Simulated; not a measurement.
# C2H7MgNS: a spread of methods and bases, part 2 of 2

Gaussian basis; the settings change from run to run. The steps go on from the part before.

## (6) PBE/pcseg-2

Options: atoms shaken by 0.15 Å, finite nuclei, D3(BJ) dispersion, high accuracy.

in.yaml reads:

```yaml
crystal:
  periodic: [false, false, false]
  atoms:
    - {symbol: C, position_ang: [-1.114778, -0.874998, 1.140514]}
    - {symbol: N, position_ang: [0.156149, -0.236637, -0.205359]}
    - {symbol: C, position_ang: [1.365079, -0.805987, 0.219487]}
    - {symbol: Mg, position_ang: [-0.082770, 1.203823, -0.962343]}
    - {symbol: S, position_ang: [-0.598717, 2.648470, -2.687084]}
    - {symbol: H, position_ang: [-0.564217, -0.873929, 1.872868]}
    - {symbol: H, position_ang: [-0.954668, -2.271365, 0.720221]}
    - {symbol: H, position_ang: [-2.027537, -0.646304, 0.421530]}
    - {symbol: H, position_ang: [1.664320, -0.647290, 1.315349]}
    - {symbol: H, position_ang: [2.146517, -0.368662, -0.342501]}
    - {symbol: H, position_ang: [1.385913, -1.831354, -0.234601]}
    - {symbol: H, position_ang: [-0.717958, 3.878365, -1.433812]}
basis:
  gaussian: {orbitals: pcseg-2, nuclear_model: gaussian}
hamiltonian: {xc: {name: PBE}, dispersion: d3bj}
accuracy: high
output: {forces: true}
```

Launch:

```sh
$ dft run in.yaml --threads 2 --pin off --events-out ev --progress --plain --max-ram 32768MiB --backend cpu
```

Standard output, shortened:

```text
Functional definition: PBE
  name "PBE"
  cite "Perdew, Burke & Ernzerhof, Phys. Rev. Lett. 77, 3865 (1996) doi:10.1103/PhysRevLett.77.3865"
  parent pbe
[...]
4464 factors; integrals over basis functions are off by at most 2.4e-8 eV
[...]
mean field -19941.83712865 eV, -732.8489974153 hartree, gradient 5.4e-8 eV, S^2 0.000000; 0 other end points of the search recorded, 0 dependent functions left out
[...]
reference -19941.83713358 eV, -732.8489975963 hartree; 27, 27 occupied and 214, 214 virtual orbitals, 4464 factors
Total energy: -19942.10916941 eV, -732.8589947286 hartree
Atom 0 at    -1.114778    -0.874998     1.140514 Å, force    -4.214558    -3.915490   -15.287060 eV/Å
Atom 1 at     0.156149    -0.236637    -0.205359 Å, force    -1.784764    -5.957983     6.324766 eV/Å
Atom 2 at     1.365079    -0.805987     0.219487 Å, force     0.204374    -1.337692     0.228821 eV/Å
Atom 3 at    -0.082770     1.203823    -0.962343 Å, force    -1.470901     6.386032    -3.667811 eV/Å
Atom 4 at    -0.598717     2.648470    -2.687084 Å, force    -0.255322     2.690646     2.580925 eV/Å
Atom 5 at    -0.564217    -0.873929     1.872868 Å, force     4.810829     1.075088     8.548965 eV/Å
Atom 6 at    -0.954668    -2.271365     0.720221 Å, force    -0.507164     3.614969     1.317279 eV/Å
Atom 7 at    -2.027537    -0.646304     0.421530 Å, force     1.419480     0.075465     2.947518 eV/Å
Atom 8 at     1.664320    -0.647290     1.315349 Å, force    -0.361714    -0.764235    -0.994840 eV/Å
Atom 9 at     2.146517    -0.368662    -0.342501 Å, force     1.545050     1.019964    -0.767201 eV/Å
Atom 10 at     1.385913    -1.831354    -0.234601 Å, force     0.360425    -0.346544     1.364613 eV/Å
Atom 11 at    -0.717958     3.878365    -1.433812 Å, force     0.254266    -2.540219    -2.595975 eV/Å
Dipole moment:     0.125018    -0.103513     0.619165 e Å
```

Run time: 28 s. Hardware: 2 threads, shared host; peak memory 1.4 GiB.

Largest force 16.334 eV/Å, dipole 3.07 D.

## (7) rPW86-PBE/6-31G*

Options: D3(BJ) dispersion, relativity set to scalar.

in.yaml reads:

```yaml
crystal:
  periodic: [false, false, false]
  atoms:
    - {symbol: C, position_ang: [-0.965081, -0.942322, 0.791302]}
    - {symbol: N, position_ang: [0.027981, -0.225199, 0.035850]}
    - {symbol: C, position_ang: [1.332283, -0.799618, 0.235819]}
    - {symbol: Mg, position_ang: [-0.331273, 1.266332, -1.067218]}
    - {symbol: S, position_ang: [-0.771680, 3.050943, -2.431094]}
    - {symbol: H, position_ang: [-0.759869, -0.925134, 1.875370]}
    - {symbol: H, position_ang: [-1.024319, -2.005304, 0.501246]}
    - {symbol: H, position_ang: [-1.965330, -0.517552, 0.649732]}
    - {symbol: H, position_ang: [1.642621, -0.775903, 1.294469]}
    - {symbol: H, position_ang: [2.101057, -0.264961, -0.333480]}
    - {symbol: H, position_ang: [1.376850, -1.856150, -0.079341]}
    - {symbol: H, position_ang: [-0.586339, 3.939468, -1.438655]}
basis:
  gaussian: {orbitals: "6-31G*"}
hamiltonian: {xc: {name: rPW86-PBE}, dispersion: d3bj, pseudopotentials: {relativity: scalar}}
```

Same command.

Standard output:

```text
Functional definition: rPW86-PBE
  name "rPW86-PBE"
  cite "Murray, Lee & Langreth, J. Chem. Theory Comput. 5, 2754 (2009) doi:10.1021/ct900365q"
  cite "Perdew, Burke & Ernzerhof, Phys. Rev. Lett. 77, 3865 (1996) doi:10.1103/PhysRevLett.77.3865"
  parent pbe
  exchange = rpw86_x
  correlation = pbe_c
1246 factors; their error is unknown
mean field evaluation 1: about -20003.6723 eV, gradient 7.5e1 eV
mean field evaluation 2: about -19909.2478 eV, gradient 1.7e2 eV
mean field evaluation 4: about -20017.0497 eV, gradient 1.8e1 eV
mean field evaluation 8: about -20017.9775 eV, gradient 9.2e-2 eV
mean field evaluation 16: about -20017.8862 eV, gradient 3.7e-5 eV
mean field -20017.88624284 eV, -735.6437508137 hartree, gradient 3.7e-5 eV, S^2 0.000000; 0 other end points of the search recorded, 0 dependent functions left out
reference -20017.88637000 eV, -735.6437554869 hartree; 27, 27 occupied and 70, 70 virtual orbitals, 1246 factors
Total energy: -20018.13525364 eV, -735.6529017918 hartree
Relativity: scalar
```

Run time: 4.4 s. Hardware: 2 threads, shared host.

## (8) PBE/aug-pcseg-2

Set apart from the defaults: charge +1, multiplicity 2, atoms shaken by 0.08 Å.

in.yaml reads:

```yaml
crystal:
  periodic: [false, false, false]
  atoms:
    - {symbol: C, position_ang: [-1.089930, -1.012632, 0.868829]}
    - {symbol: N, position_ang: [0.140815, -0.127496, 0.087731]}
    - {symbol: C, position_ang: [1.355096, -0.749413, 0.317664]}
    - {symbol: Mg, position_ang: [-0.219720, 1.261696, -1.079165]}
    - {symbol: S, position_ang: [-0.765518, 3.127581, -2.293315]}
    - {symbol: H, position_ang: [-0.879262, -1.006507, 1.857518]}
    - {symbol: H, position_ang: [-0.998276, -2.044161, 0.565205]}
    - {symbol: H, position_ang: [-1.989930, -0.478187, 0.665459]}
    - {symbol: H, position_ang: [1.699535, -0.870416, 1.178140]}
    - {symbol: H, position_ang: [2.027127, -0.294515, -0.469513]}
    - {symbol: H, position_ang: [1.494152, -1.826859, -0.141588]}
    - {symbol: H, position_ang: [-0.495474, 3.963239, -1.319398]}
basis:
  gaussian: {orbitals: aug-pcseg-2}
total_charge: 1
magnetization: {spin_polarized: true, initial_magnetization: 1}
hamiltonian: {xc: {name: PBE}}
```

Launch:

```sh
$ dft run in.yaml --threads 2 --pin off --events-out ev --progress --plain --max-ram 32768MiB --backend cuda --devices 0, --max-vram 18GiB
```

Standard output:

```text
Functional definition: PBE
  name "PBE"
  cite "Perdew, Burke & Ernzerhof, Phys. Rev. Lett. 77, 3865 (1996) doi:10.1103/PhysRevLett.77.3865"
  parent pbe
  parameter kappa = 0.804
  parameter beta = 0.06672455060314922
  exchange = pbe_x(kappa = kappa, mu = beta*pi^2/3)
  correlation = pbe_c(beta = beta)
1615 factors; their error is unknown
mean field evaluation 1: about -19872.1458 eV, gradient 9.8e1 eV
mean field evaluation 2: about -18136.8640 eV, gradient 3.3e2 eV
mean field evaluation 4: about -19931.2956 eV, gradient 3.9e1 eV
mean field evaluation 8: about -19934.8645 eV, gradient 1.9e1 eV
mean field evaluation 16: about -19939.2584 eV, gradient 4.5e-1 eV
mean field evaluation 32: about -19939.1182 eV, gradient 3.7e0 eV
mean field -19939.20955955 eV, -732.7524360318 hartree, gradient 2.6e-5 eV, S^2 0.753793; 2 other end points of the search recorded, 0 dependent functions left out
reference -19939.20963534 eV, -732.7524388170 hartree; 27, 26 occupied and 350, 351 virtual orbitals, 1615 factors
Total energy: -19939.20963534 eV, -732.7524388170 hartree
```

It took 13 s on 1 × H100 (card shared with other runs) with 2 threads, shared host; peak host memory 0.93 GiB.

⟨S²⟩ 0.754.

## (9) rPW86-PBE/def2-mTZVP

Set apart from the defaults: multiplicity 3.

in.yaml reads:

```yaml
crystal:
  periodic: [false, false, false]
  atoms:
    - {symbol: C, position_ang: [-0.965081, -0.942322, 0.791302]}
    - {symbol: N, position_ang: [0.027981, -0.225199, 0.035850]}
    - {symbol: C, position_ang: [1.332283, -0.799618, 0.235819]}
    - {symbol: Mg, position_ang: [-0.331273, 1.266332, -1.067218]}
    - {symbol: S, position_ang: [-0.771680, 3.050943, -2.431094]}
    - {symbol: H, position_ang: [-0.759869, -0.925134, 1.875370]}
    - {symbol: H, position_ang: [-1.024319, -2.005304, 0.501246]}
    - {symbol: H, position_ang: [-1.965330, -0.517552, 0.649732]}
    - {symbol: H, position_ang: [1.642621, -0.775903, 1.294469]}
    - {symbol: H, position_ang: [2.101057, -0.264961, -0.333480]}
    - {symbol: H, position_ang: [1.376850, -1.856150, -0.079341]}
    - {symbol: H, position_ang: [-0.586339, 3.939468, -1.438655]}
basis:
  gaussian: {orbitals: def2-mTZVP}
magnetization: {spin_polarized: true, initial_magnetization: 2}
hamiltonian: {xc: {name: rPW86-PBE}}
output: {forces: true}
```

Launch:

```sh
$ dft run in.yaml --threads 2 --pin off --events-out ev --progress --plain --max-ram 32768MiB --backend cpu
```

Standard output, shortened:

```text
Functional definition: rPW86-PBE
  name "rPW86-PBE"
  cite "Murray, Lee & Langreth, J. Chem. Theory Comput. 5, 2754 (2009) doi:10.1021/ct900365q"
  cite "Perdew, Burke & Ernzerhof, Phys. Rev. Lett. 77, 3865 (1996) doi:10.1103/PhysRevLett.77.3865"
  parent pbe
[...]
1225 factors; their error is unknown
[...]
mean field -19981.64092257 eV, -734.3117598617 hartree, gradient 3.4e-5 eV, S^2 2.002758; 2 other end points of the search recorded, 0 dependent functions left out
[...]
reference -19981.64107665 eV, -734.3117655239 hartree; 28, 26 occupied and 86, 88 virtual orbitals, 1225 factors
Total energy: -19981.64107665 eV, -734.3117655239 hartree
Atom 0 at    -0.965081    -0.942322     0.791302 Å, force    -0.681573    -0.137297     0.180834 eV/Å
Atom 1 at     0.027981    -0.225199     0.035850 Å, force     0.535163    -2.249082     1.634862 eV/Å
Atom 2 at     1.332283    -0.799618     0.235819 Å, force     0.714087     0.005215    -0.080792 eV/Å
Atom 3 at    -0.331273     1.266332    -1.067218 Å, force    -0.216757     0.942114    -0.659110 eV/Å
Atom 4 at    -0.771680     3.050943    -2.431094 Å, force    -0.438600     0.809767    -1.356238 eV/Å
Atom 5 at    -0.759869    -0.925134     1.875370 Å, force     0.134643     0.002466     0.012527 eV/Å
Atom 6 at    -1.024319    -2.005304     0.501246 Å, force     0.129644    -0.043451    -0.021701 eV/Å
Atom 7 at    -1.965330    -0.517552     0.649732 Å, force    -0.056214     0.154588    -0.103847 eV/Å
Atom 8 at     1.642621    -0.775903     1.294469 Å, force    -0.112579    -0.029710     0.077148 eV/Å
Atom 9 at     2.101057    -0.264961    -0.333480 Å, force    -0.017102     0.151189    -0.121122 eV/Å
Atom 10 at     1.376850    -1.856150    -0.079341 Å, force    -0.121945    -0.050014     0.023735 eV/Å
Atom 11 at    -0.586339     3.939468    -1.438655 Å, force     0.131233     0.444215     0.413705 eV/Å
Dipole moment:     0.262285    -0.861990     0.853570 e Å
```

Run time: 23 s. Hardware: 2 threads, shared host.

Largest force 2.832 eV/Å, dipole 5.96 D, ⟨S²⟩ 2.003.

## (10) All runs side by side

```
                level  charge  multiplicity               geometry  functions  energy (eV)     time
     wB97/aug-pcseg-2       0             3                relaxed        377   -19956.704     22 s
B2GP-PLYP/aug-cc-pVDZ      -1             2                relaxed        186   -19945.870  4.1 min
   B2GP-PLYP/def2-SVP      -1             2                relaxed        113   -19936.341     18 s
CAM-B3LYP/def2-mTZVPP       0             1  relaxed, point charge        138   -19958.774    4.5 s
          PBE/pcseg-2       0             1                 shaken        241   -19942.109     28 s
     rPW86-PBE/6-31G*       0             1                relaxed         97   -20018.135    4.4 s
      PBE/aug-pcseg-2       1             2                 shaken        377   -19939.210     13 s
 rPW86-PBE/def2-mTZVP       0             3                relaxed        114   -19981.641     23 s
```

## (11) Summary of results

This closing draws on all 2 parts.

| quantity | value |
| --- | --- |
| runs | 8 |
| quickest | rPW86-PBE/6-31G*, 4.4 s |
| slowest | B2GP-PLYP/aug-cc-pVDZ, 4.1 min |

The runs differ in state or geometry as well as level, so their energies can't be set against each other. B2GP-PLYP/aug-cc-pVDZ took 56 times as long as rPW86-PBE/6-31G*. The jobs differ in tasks and options as well as level.

Hardware for the timed runs behind this: 2 threads (processor not recorded), plus one NVIDIA H100 GPU for 2 of the runs. Some GPUs were shared with other jobs. The program was a development build.
